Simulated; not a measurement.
Program: an electronic-structure code.

Input:

```yaml
accuracy: low
crystal:
  lattice:
    - [5.0187508303, 0.0, 0.0]
    - [0.0, 6.170655688, 0.0]
    - [-0.3386543307, 0.0, 10.1747024977]
  atoms:
    - { symbol: Cu, position: [0.13798311, 0.25903023, 0.71105048] }
    - { symbol: Cu, position: [0.89937058, 0.76151465, 0.32359392] }
    - { symbol: Sn, position: [0.54385509, 0.74766602, 0.79910407] }
    - { symbol: Sn, position: [0.45943058, 0.23437732, 0.21058019] }
    - { symbol: P, position: [0.59943116, 0.25258275, 0.90050401] }
    - { symbol: P, position: [0.0812157, 0.77880328, 0.6229968] }
    - { symbol: P, position: [0.94728121, 0.25409457, 0.41522856] }
    - { symbol: P, position: [0.41367984, 0.74977694, 0.11752026] }
    - { symbol: O, position: [0.35217356, 0.79397205, 0.96969082] }
    - { symbol: O, position: [0.30112173, 0.27137896, 0.88661422] }
    - { symbol: O, position: [0.71196564, 0.04806987, 0.84347673] }
    - { symbol: O, position: [0.72404615, 0.464116, 0.84481095] }
    - { symbol: O, position: [0.26519404, 0.96048871, 0.68708303] }
    - { symbol: O, position: [0.23508865, 0.57647192, 0.68743296] }
    - { symbol: O, position: [0.80040054, 0.76954852, 0.65670146] }
    - { symbol: O, position: [0.887025, 0.26481677, 0.55948573] }
    - { symbol: O, position: [0.11958727, 0.75366194, 0.47444612] }
    - { symbol: O, position: [0.25673433, 0.26861359, 0.38917763] }
    - { symbol: O, position: [0.77519037, 0.06265434, 0.34231107] }
    - { symbol: O, position: [0.77249535, 0.43899017, 0.34067253] }
    - { symbol: O, position: [0.27224462, 0.54534731, 0.17668127] }
    - { symbol: O, position: [0.27374285, 0.94340792, 0.19318441] }
    - { symbol: O, position: [0.69686697, 0.75545603, 0.15152573] }
    - { symbol: O, position: [0.67781904, 0.26878983, 0.05334495] }
basis:
  ecutwfc: 420.0
kpoints:
  mp_grid: { grid: [2, 2, 1] }
hamiltonian:
  xc: pbe
scf:
  occupations: { method: fermi_dirac, width: 0.05 }
  lower_state_search: "off"
  max_iter: 57
md:
  timestep: 1
  n_steps: 25
  ensemble: nvt_langevin
  temperature: 800.0
  initial_velocities: maxwell_boltzmann
  seed: 293116
  friction: 0.01
  dt: 0.5
```

Run as:

```bash
$ dft run input.yaml --threads 1 --pin off --max-ram 3072MiB --backend cpu --events-out ev --progress --plain --runs-dir out
```

Problem. What does the program answer?

Solution. The program refused the input.

```
Error: YAML parse error: error: line 50 column 3: unknown field `dt`, expected one of timestep, n_steps, ensemble, temperature, temperature_schedule, friction, pressure, stress_2d, fix_cell, beads, quantum_up_to, nose_hoover, initial_velocities, initial_site_velocities, seed, constraints, density_extrapolation, masses
  --> <input>:50:3
   |
48 |   seed: 293116
49 |   friction: 0.01
50 |   dt: 0.5
   |   ^ unknown field `dt`, expected one of timestep, n_steps, ensemble, temperature, temperature_schedule, friction, pressure, stress_2d, fix_cell, beads, quantum_up_to, nose_hoover, initial_velocities, initial_site_velocities, seed, constraints, density_extrapolation, masses
51 | checkpoint: { write: ck, compress: false, write_wavefunctions: fals…
```

Time and hardware: the PBE dynamics run behind this (24 atoms in its input) lasted 0.02 s of wall time on one thread of Intel Xeon 6975P-C (Granite Rapids). The host was shared, so the time is rough. The program was a development build.
